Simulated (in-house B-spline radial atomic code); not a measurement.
# Cs¹²⁺: binding energies from hole states

Aim: binding energies of the shells of Cs¹²⁺, from runs with electrons taken out, set against the orbital energies of the parent.

Method: Dirac-Hartree-Fock, average of configuration, Fermi nucleus, basis-set limit. Code: in-house B-spline radial atomic code version 1.

**1. What is computed**

* element: caesium (Z = 55)
* charge: +12
* electrons: 43
* configuration: [Kr] 4d7
* Hamiltonian: Dirac-Coulomb
* nucleus: Fermi, rms radius 4.804 fm

Outer shells as boxes (Hund's rule):

[Kr] 4d7
```
[Kr] core
4d [↑↓][↑↓][↑ ][↑ ][↑ ]
```

The boxes draw the filling by Hund's rule, which heavy ions in jj coupling don't follow; these runs average over all states of the configuration.

Input settings:

```ini
Z = 55
electrons = 43.0
configuration = [Kr] 4d7
hamiltonian = dirac
method = hf
spin_polarised = False
nucleus = fermi
rms_radius = 4.8041
mass_number = 133
atomic_mass = 132.905451958
speed_of_light = 137.035999084
```

This reference run was done before. Its total energy is -7740.838531 hartree, and its levels are (the highest eight at most):

| orbital | occupation | energy (eV) | <r> (bohr) |
| --- | --- | --- | --- |
| 3p3/2 | 4 | -1249.16 | 0.2985 |
| 3d3/2 | 4 | -989.04 | 0.2700 |
| 3d5/2 | 6 | -974.42 | 0.2736 |
| 4s1/2 | 2 | -460.75 | 0.6786 |
| 4p1/2 | 2 | -402.59 | 0.6981 |
| 4p3/2 | 4 | -387.22 | 0.7201 |
| 4d3/2 | 2.8 | -294.35 | 0.7662 |
| 4d5/2 | 4.2 | -291.62 | 0.7737 |

**2. The 1s hole**

Settings: those of step 1 with these lines changed.

```diff
@@ -1,4 +1,4 @@
 Z = 55
-electrons = 43.0
-configuration = [Kr] 4d7
+electrons = 42.0
+configuration = 1s1 2s2 2p6 3s2 3p6 3d10 4s2 4p6 4d7
 hamiltonian = dirac
```

The program writes no log. Results of the run, from its result record (rounded, main fields):

```text
status: converged
scf [iteration, energy, orbital gradient]:
  - [1, -6372.35122631, 1.44]
  - [2, -6401.18493409, 0.648]
  - [3, -6404.26509802, 0.199]
  - [4, -6404.61845382, 0.0599]
  - [5, -6404.65968295, 0.0252]
  - [6, -6404.66446281, 0.000752]
  - [7, -6404.66446832, 5.34e-05]
  - [8, -6404.66446836, 2.82e-06]
  - [9, -6404.66446836, 1.61e-07]
energy [hartree]: {"total": -6404.66446836, "kinetic": 6785.0728233, "nuclear": -15493.7043344, "coulomb": 2447.81746285, "exact_exchange": -143.850420163}
breit [hartree]: {"gaunt": 3.370584, "retardation": -0.4533303, "frequency_dependence": -0.03957542}
qed [hartree]: {"self_energy": 2.786483, "uehling": -0.3819433, "wichmann_kroll": 0.009332084}
recoil [hartree]: 0.0186728
total_with_corrections [hartree]: -6399.35424579
orbitals [hartree, bohr; first row names the columns]:
  - ["name", "occ", "eps", "<r>"]
  - ["1s1/2", 1.0, -1370.2426, 0.026021]
  - ["2s1/2", 2.0, -228.9487, 0.11009]
  - ["2p1/2", 2.0, -217.65497, 0.092339]
  - ["2p3/2", 4.0, -203.83289, 0.098201]
  - ["3s1/2", 2.0, -57.093847, 0.29169]
  - ["3p1/2", 2.0, -51.849609, 0.28058]
  - ["3p3/2", 4.0, -49.097826, 0.29188]
  - ["3d3/2", 4.0, -39.39635, 0.26277]
  - ["3d5/2", 6.0, -38.805495, 0.26641]
  - ["4s1/2", 2.0, -18.46122, 0.66128]
  - ["4p1/2", 2.0, -16.335725, 0.67586]
  - ["4p3/2", 4.0, -15.715963, 0.69732]
  - ["4d3/2", 2.8, -12.17743, 0.73499]
  - ["4d5/2", 4.2, -12.063034, 0.74238]
sum_r [bohr^k]: {"-1": 281.7066, "1": 16.42483, "2": 10.29183}
energy_minus_base [hartree]: 1336.17406
energy_minus_base_with_corrections [hartree]: 1331.35134
```

It took 0.75 s on 1 thread, shared host.

energy_minus_base is the energy less that of the reference run.

**3. The 2s hole**

Settings: those of step 2 with these lines changed.

```diff
@@ -2,3 +2,3 @@
 electrons = 42.0
-configuration = 1s1 2s2 2p6 3s2 3p6 3d10 4s2 4p6 4d7
+configuration = 1s2 2s1 2p6 3s2 3p6 3d10 4s2 4p6 4d7
 hamiltonian = dirac
```

From the record:

```text
status: converged
scf [iteration, energy, orbital gradient]:
  - [1, -7491.34546778, 1.37]
  - [2, -7518.02681843, 0.633]
  - [3, -7520.76716165, 0.195]
  - [4, -7521.08530688, 0.0601]
  - [5, -7521.12317085, 0.0257]
  - [6, -7521.12741882, 0.000902]
  - [7, -7521.12742826, 2.87e-05]
  - [8, -7521.12742827, 1.96e-06]
  - [9, -7521.12742827, 1.58e-07]
energy [hartree]: {"total": -7521.12742827, "kinetic": 7994.506971, "nuclear": -17872.1068064, "coulomb": 2523.86114781, "exact_exchange": -167.388740635}
breit [hartree]: {"gaunt": 6.516616, "retardation": -0.6850161, "frequency_dependence": -0.07436586}
qed [hartree]: {"self_energy": 4.446681, "uehling": -0.6273738, "wichmann_kroll": 0.01533734}
recoil [hartree]: 0.0205353
total_with_corrections [hartree]: -7511.51501458
orbitals [hartree, bohr; first row names the columns]:
  - ["name", "occ", "eps", "<r>"]
  - ["1s1/2", 2.0, -1346.4927, 0.026103]
  - ["2s1/2", 1.0, -226.76391, 0.11145]
  - ["2p1/2", 2.0, -213.34688, 0.093534]
  - ["2p3/2", 4.0, -200.16879, 0.099332]
  - ["3s1/2", 2.0, -56.641838, 0.29318]
  - ["3p1/2", 2.0, -51.353642, 0.28279]
  - ["3p3/2", 4.0, -48.69502, 0.29388]
  - ["3d3/2", 4.0, -39.369655, 0.26369]
  - ["3d5/2", 6.0, -38.792824, 0.26724]
  - ["4s1/2", 2.0, -18.368817, 0.6642]
  - ["4p1/2", 2.0, -16.237769, 0.67959]
  - ["4p3/2", 4.0, -15.636585, 0.70063]
  - ["4d3/2", 2.8, -12.177258, 0.73574]
  - ["4d5/2", 4.2, -12.06532, 0.74296]
sum_r [bohr^k]: {"-1": 324.9521, "1": 16.40432, "2": 10.34354}
energy_minus_base [hartree]: 219.711103
energy_minus_base_with_corrections [hartree]: 219.190576
```

It took 0.74 s on 1 thread, shared host.

**4. The 2p1/2 hole**

In configurations, a minus sign after the shell means j = l − 1/2 and a plus sign j = l + 1/2; the count of electrons follows.

Settings: those of step 3 with these lines changed.

```diff
@@ -2,3 +2,3 @@
 electrons = 42.0
-configuration = 1s2 2s1 2p6 3s2 3p6 3d10 4s2 4p6 4d7
+configuration = 1s2 2s2 2p-1 2p+4 3s2 3p6 3d10 4s2 4p6 4d7
 hamiltonian = dirac
```

From the record:

```text
status: converged
scf [iteration, energy, orbital gradient]:
  - [1, -7504.18190797, 1.37]
  - [2, -7531.21113405, 0.642]
  - [3, -7534.01332336, 0.198]
  - [4, -7534.3382209, 0.06]
  - [5, -7534.37676602, 0.0257]
  - [6, -7534.38111355, 0.00089]
  - [7, -7534.38112261, 3.13e-05]
  - [8, -7534.38112262, 1.99e-06]
  - [9, -7534.38112262, 1.54e-07]
energy [hartree]: {"total": -7534.38112262, "kinetic": 8010.71756259, "nuclear": -17891.377095, "coulomb": 2514.1387224, "exact_exchange": -167.860312573}
breit [hartree]: {"gaunt": 6.261614, "retardation": -0.6428031, "frequency_dependence": -0.07138727}
qed [hartree]: {"self_energy": 4.701073, "uehling": -0.6605017, "wichmann_kroll": 0.01613108}
recoil [hartree]: 0.02176361
total_with_corrections [hartree]: -7524.75523312
orbitals [hartree, bohr; first row names the columns]:
  - ["name", "occ", "eps", "<r>"]
  - ["1s1/2", 2.0, -1348.2845, 0.026083]
  - ["2s1/2", 2.0, -226.46735, 0.11092]
  - ["2p1/2", 1.0, -214.97263, 0.093955]
  - ["2p3/2", 4.0, -201.31084, 0.099126]
  - ["3s1/2", 2.0, -56.79352, 0.29296]
  - ["3p1/2", 2.0, -51.295151, 0.28246]
  - ["3p3/2", 4.0, -48.791756, 0.29342]
  - ["3d3/2", 4.0, -39.304279, 0.26389]
  - ["3d5/2", 6.0, -38.860695, 0.26671]
  - ["4s1/2", 2.0, -18.398461, 0.66337]
  - ["4p1/2", 2.0, -16.226724, 0.6798]
  - ["4p3/2", 4.0, -15.65568, 0.69985]
  - ["4d3/2", 2.8, -12.164966, 0.73631]
  - ["4d5/2", 4.2, -12.076758, 0.74214]
sum_r [bohr^k]: {"-1": 325.3028, "1": 16.40917, "2": 10.33413}
energy_minus_base [hartree]: 206.457409
energy_minus_base_with_corrections [hartree]: 205.950357
```

It took 0.74 s on 1 thread, shared host.

**5. The 2p3/2 hole**

Settings: those of step 4 with these lines changed.

```diff
@@ -2,3 +2,3 @@
 electrons = 42.0
-configuration = 1s2 2s2 2p-1 2p+4 3s2 3p6 3d10 4s2 4p6 4d7
+configuration = 1s2 2s2 2p-2 2p+3 3s2 3p6 3d10 4s2 4p6 4d7
 hamiltonian = dirac
```

From the record:

```text
status: converged
scf [iteration, energy, orbital gradient]:
  - [1, -7517.27879865, 1.37]
  - [2, -7544.17748137, 0.615]
  - [3, -7546.95925059, 0.188]
  - [4, -7547.28182234, 0.0581]
  - [5, -7547.3201033, 0.0245]
  - [6, -7547.32441971, 0.000911]
  - [7, -7547.32442934, 3.05e-05]
  - [8, -7547.32442935, 1.99e-06]
  - [9, -7547.32442935, 1.52e-07]
energy [hartree]: {"total": -7547.32442935, "kinetic": 8052.32831091, "nuclear": -17949.1119378, "coulomb": 2517.81050222, "exact_exchange": -168.351304675}
breit [hartree]: {"gaunt": 6.428179, "retardation": -0.6429251, "frequency_dependence": -0.05759983}
qed [hartree]: {"self_energy": 4.67884, "uehling": -0.6616457, "wichmann_kroll": 0.01616215}
recoil [hartree]: 0.0216672
total_with_corrections [hartree]: -7537.54175104
orbitals [hartree, bohr; first row names the columns]:
  - ["name", "occ", "eps", "<r>"]
  - ["1s1/2", 2.0, -1347.4744, 0.026087]
  - ["2s1/2", 2.0, -226.28424, 0.11097]
  - ["2p1/2", 2.0, -214.30375, 0.093418]
  - ["2p3/2", 3.0, -201.20864, 0.099824]
  - ["3s1/2", 2.0, -56.774393, 0.29305]
  - ["3p1/2", 2.0, -51.431306, 0.28245]
  - ["3p3/2", 4.0, -48.696563, 0.29332]
  - ["3d3/2", 4.0, -39.422098, 0.2633]
  - ["3d5/2", 6.0, -38.76782, 0.26728]
  - ["4s1/2", 2.0, -18.394776, 0.6635]
  - ["4p1/2", 2.0, -16.253141, 0.67901]
  - ["4p3/2", 4.0, -15.637016, 0.70052]
  - ["4d3/2", 2.8, -12.186361, 0.73513]
  - ["4d5/2", 4.2, -12.060894, 0.74313]
sum_r [bohr^k]: {"-1": 326.3525, "1": 16.40814, "2": 10.3381}
energy_minus_base [hartree]: 193.514102
energy_minus_base_with_corrections [hartree]: 193.163839
```

It took 0.74 s on 1 thread, shared host.

**6. The 3s hole**

Settings: those of step 5 with these lines changed.

```diff
@@ -2,3 +2,3 @@
 electrons = 42.0
-configuration = 1s2 2s2 2p-2 2p+3 3s2 3p6 3d10 4s2 4p6 4d7
+configuration = 1s2 2s2 2p6 3s1 3p6 3d10 4s2 4p6 4d7
 hamiltonian = dirac
```

From the record:

```text
status: converged
scf [iteration, energy, orbital gradient]:
  - [1, -7660.97737937, 1.84]
  - [2, -7684.71858672, 0.614]
  - [3, -7686.91719341, 0.204]
  - [4, -7687.17749811, 0.0677]
  - [5, -7687.20953774, 0.0228]
  - [6, -7687.21294002, 0.00131]
  - [7, -7687.21294988, 3.73e-05]
  - [8, -7687.21294988, 1.97e-06]
  - [9, -7687.21294988, 1.88e-07]
energy [hartree]: {"total": -7687.21294988, "kinetic": 8185.04386845, "nuclear": -18271.9896457, "coulomb": 2574.38267797, "exact_exchange": -174.649850561}
breit [hartree]: {"gaunt": 6.797443, "retardation": -0.7053704, "frequency_dependence": -0.07208336}
qed [hartree]: {"self_energy": 4.636744, "uehling": -0.6533846, "wichmann_kroll": 0.0159653}
recoil [hartree]: 0.02115916
total_with_corrections [hartree]: -7677.17247686
orbitals [hartree, bohr; first row names the columns]:
  - ["name", "occ", "eps", "<r>"]
  - ["1s1/2", 2.0, -1341.474, 0.026103]
  - ["2s1/2", 2.0, -223.42118, 0.11158]
  - ["2p1/2", 2.0, -210.45173, 0.094052]
  - ["2p3/2", 4.0, -197.43666, 0.099886]
  - ["3s1/2", 1.0, -56.302064, 0.29667]
  - ["3p1/2", 2.0, -50.495445, 0.28547]
  - ["3p3/2", 4.0, -47.893051, 0.29671]
  - ["3d3/2", 4.0, -38.617122, 0.26747]
  - ["3d5/2", 6.0, -38.069215, 0.271]
  - ["4s1/2", 2.0, -18.271741, 0.66643]
  - ["4p1/2", 2.0, -16.145973, 0.68351]
  - ["4p3/2", 4.0, -15.549656, 0.70457]
  - ["4d3/2", 2.8, -12.101936, 0.74105]
  - ["4d5/2", 4.2, -11.993181, 0.74816]
sum_r [bohr^k]: {"-1": 332.2229, "1": 16.34871, "2": 10.40703}
energy_minus_base [hartree]: 53.6255814
energy_minus_base_with_corrections [hartree]: 53.5331136
```

Run time: 0.74 s. Hardware: 1 thread, shared host.

**7. The 3p1/2 hole**

Settings: those of step 6 with these lines changed.

```diff
@@ -2,3 +2,3 @@
 electrons = 42.0
-configuration = 1s2 2s2 2p6 3s1 3p6 3d10 4s2 4p6 4d7
+configuration = 1s2 2s2 2p6 3s2 3p-1 3p+4 3d10 4s2 4p6 4d7
 hamiltonian = dirac
```

From the record:

```text
status: converged
scf [iteration, energy, orbital gradient]:
  - [1, -7666.36296653, 1.74]
  - [2, -7690.24671435, 0.633]
  - [3, -7692.44561818, 0.21]
  - [4, -7692.70730899, 0.07]
  - [5, -7692.73970163, 0.023]
  - [6, -7692.74310615, 0.00121]
  - [7, -7692.74311596, 3.37e-05]
  - [8, -7692.74311597, 1.83e-06]
  - [9, -7692.74311597, 1.76e-07]
energy [hartree]: {"total": -7692.74311597, "kinetic": 8191.51213365, "nuclear": -18281.370276, "coulomb": 2572.15373622, "exact_exchange": -175.038709803}
breit [hartree]: {"gaunt": 6.753201, "retardation": -0.6979617, "frequency_dependence": -0.07187368}
qed [hartree]: {"self_energy": 4.68972, "uehling": -0.660152, "wichmann_kroll": 0.01612707}
recoil [hartree]: 0.02139824
total_with_corrections [hartree]: -7682.69265611
orbitals [hartree, bohr; first row names the columns]:
  - ["name", "occ", "eps", "<r>"]
  - ["1s1/2", 2.0, -1341.7271, 0.0261]
  - ["2s1/2", 2.0, -223.6392, 0.11144]
  - ["2p1/2", 2.0, -210.45421, 0.094153]
  - ["2p3/2", 4.0, -197.59658, 0.099857]
  - ["3s1/2", 2.0, -56.004541, 0.29535]
  - ["3p1/2", 1.0, -50.861335, 0.28696]
  - ["3p3/2", 4.0, -48.106735, 0.29644]
  - ["3d3/2", 4.0, -38.494969, 0.26728]
  - ["3d5/2", 6.0, -38.160155, 0.27084]
  - ["4s1/2", 2.0, -18.307586, 0.66668]
  - ["4p1/2", 2.0, -16.111432, 0.6831]
  - ["4p3/2", 4.0, -15.562186, 0.70415]
  - ["4d3/2", 2.8, -12.09968, 0.74112]
  - ["4d5/2", 4.2, -11.999198, 0.74775]
sum_r [bohr^k]: {"-1": 332.3936, "1": 16.35229, "2": 10.40489}
energy_minus_base [hartree]: 48.0954153
energy_minus_base_with_corrections [hartree]: 48.0129344
```

Wall time 0.73 s (1 thread, shared host).

**8. The 3p3/2 hole**

Settings: those of step 7 with these lines changed.

```diff
@@ -2,3 +2,3 @@
 electrons = 42.0
-configuration = 1s2 2s2 2p6 3s2 3p-1 3p+4 3d10 4s2 4p6 4d7
+configuration = 1s2 2s2 2p6 3s2 3p-2 3p+3 3d10 4s2 4p6 4d7
 hamiltonian = dirac
```

From the record:

```text
status: converged
scf [iteration, energy, orbital gradient]:
  - [1, -7669.12508341, 1.63]
  - [2, -7692.82648993, 0.584]
  - [3, -7694.99486622, 0.194]
  - [4, -7695.25281026, 0.0649]
  - [5, -7695.28471213, 0.0214]
  - [6, -7695.28807416, 0.00117]
  - [7, -7695.28808422, 3.46e-05]
  - [8, -7695.28808423, 1.86e-06]
  - [9, -7695.28808423, 1.59e-07]
energy [hartree]: {"total": -7695.28808423, "kinetic": 8199.73077166, "nuclear": -18293.9536258, "coulomb": 2574.18647453, "exact_exchange": -175.251704612}
breit [hartree]: {"gaunt": 6.785038, "retardation": -0.6979455, "frequency_dependence": -0.06887591}
qed [hartree]: {"self_energy": 4.685551, "uehling": -0.660413, "wichmann_kroll": 0.01613412}
recoil [hartree]: 0.02137
total_with_corrections [hartree]: -7685.20722582
orbitals [hartree, bohr; first row names the columns]:
  - ["name", "occ", "eps", "<r>"]
  - ["1s1/2", 2.0, -1341.5448, 0.026101]
  - ["2s1/2", 2.0, -223.54546, 0.11146]
  - ["2p1/2", 2.0, -210.51802, 0.094033]
  - ["2p3/2", 4.0, -197.42108, 0.099982]
  - ["3s1/2", 2.0, -55.966864, 0.2954]
  - ["3p1/2", 2.0, -50.670782, 0.28538]
  - ["3p3/2", 3.0, -48.114276, 0.29835]
  - ["3d3/2", 4.0, -38.642142, 0.26748]
  - ["3d5/2", 6.0, -37.993427, 0.27096]
  - ["4s1/2", 2.0, -18.302758, 0.66688]
  - ["4p1/2", 2.0, -16.153122, 0.68334]
  - ["4p3/2", 4.0, -15.537303, 0.7034]
  - ["4d3/2", 2.8, -12.102676, 0.74101]
  - ["4d5/2", 4.2, -11.989691, 0.7484]
sum_r [bohr^k]: {"-1": 332.6223, "1": 16.34754, "2": 10.4059}
energy_minus_base [hartree]: 45.550447
energy_minus_base_with_corrections [hartree]: 45.4983646
```

Run time: 0.76 s. Hardware: 1 thread, shared host.

Radial density 4πr²n(r) and radial functions P(r) = rR(r):

| r (bohr) | 4πr²n | 3p3/2 | 4d5/2 |
| --- | --- | --- | --- |
| 0.00199 | 7.184 | 0.0081 | 0.0000 |
| 0.00291 | 13.03 | 0.0167 | 0.0001 |
| 0.00424 | 22.43 | 0.0336 | 0.0002 |
| 0.00619 | 36.22 | 0.0668 | 0.0006 |
| 0.00904 | 53.11 | 0.1297 | 0.0018 |
| 0.0132 | 67.94 | 0.2425 | 0.0052 |
| 0.0192 | 72.79 | 0.4269 | 0.0141 |
| 0.0281 | 66.22 | 0.6989 | 0.0376 |
| 0.0410 | 64.22 | 1.0036 | 0.0925 |
| 0.0598 | 81.71 | 1.1653 | 0.2069 |
| 0.0873 | 91.92 | 0.8669 | 0.4034 |
| 0.127 | 72.24 | -0.1054 | 0.6396 |
| 0.186 | 71.49 | -1.4173 | 0.7332 |
| 0.271 | 69.41 | -2.0183 | 0.3857 |
| 0.396 | 30.90 | -1.4242 | -0.4581 |
| 0.578 | 28.57 | -0.4981 | -1.2121 |
| 0.843 | 19.67 | -0.0824 | -1.1620 |
| 1.23 | 3.103 | -0.0084 | -0.5322 |
| 1.79 | 0.08410 | -0.0007 | -0.1002 |
| 2.62 | 0.0001824 | 0.0000 | -0.0051 |

Clear maxima of the radial density (full grid of the record): 0.019, 0.087, 0.23, 0.58 bohr.

X-ray form factor of the spherical density:

| sinθ/λ (1/Å) | f (electrons) |
| --- | --- |
| 0 | 42.000 |
| 0.1 | 41.246 |
| 0.2 | 39.128 |
| 0.3 | 36.033 |
| 0.4 | 32.459 |
| 0.6 | 25.628 |
| 0.8 | 20.683 |
| 1 | 17.561 |
| 1.4 | 13.588 |
| 1.8 | 10.297 |
| 2.5 | 6.537 |
| 4 | 4.041 |
| 6 | 2.216 |

**9. Results**

| hole | ΔSCF (eV) | with Breit, QED, recoil (eV) | −ε of the parent (eV) | −ε less ΔSCF (eV) |
| --- | --- | --- | --- | --- |
| 1s | 36359.1 | 36227.9 | 36419.8 | 60.60 |
| 2s | 5978.64 | 5964.48 | 6007.87 | 29.23 |
| 2p1/2 | 5617.99 | 5604.19 | 5650.85 | 32.86 |
| 2p3/2 | 5265.79 | 5256.26 | 5297.19 | 31.40 |
| 3s | 1459.23 | 1456.71 | 1468.90 | 9.67 |
| 3p1/2 | 1308.74 | 1306.50 | 1318.96 | 10.22 |
| 3p3/2 | 1239.49 | 1238.07 | 1249.16 | 9.67 |

What this shows: Koopmans' values overshoot, as they freeze the orbitals; relaxation lowers the cost by 60.6 eV for 1s and 9.67 eV for 3p3/2. The difference of the 1s and 2p3/2 holes gives a Kα1 line at 30971.7 eV for this charge state (with Breit, QED and recoil). The spin-orbit splitting of the 2p hole is 347.94 eV with those corrections. Values are for the free ion, measured from the vacuum level.
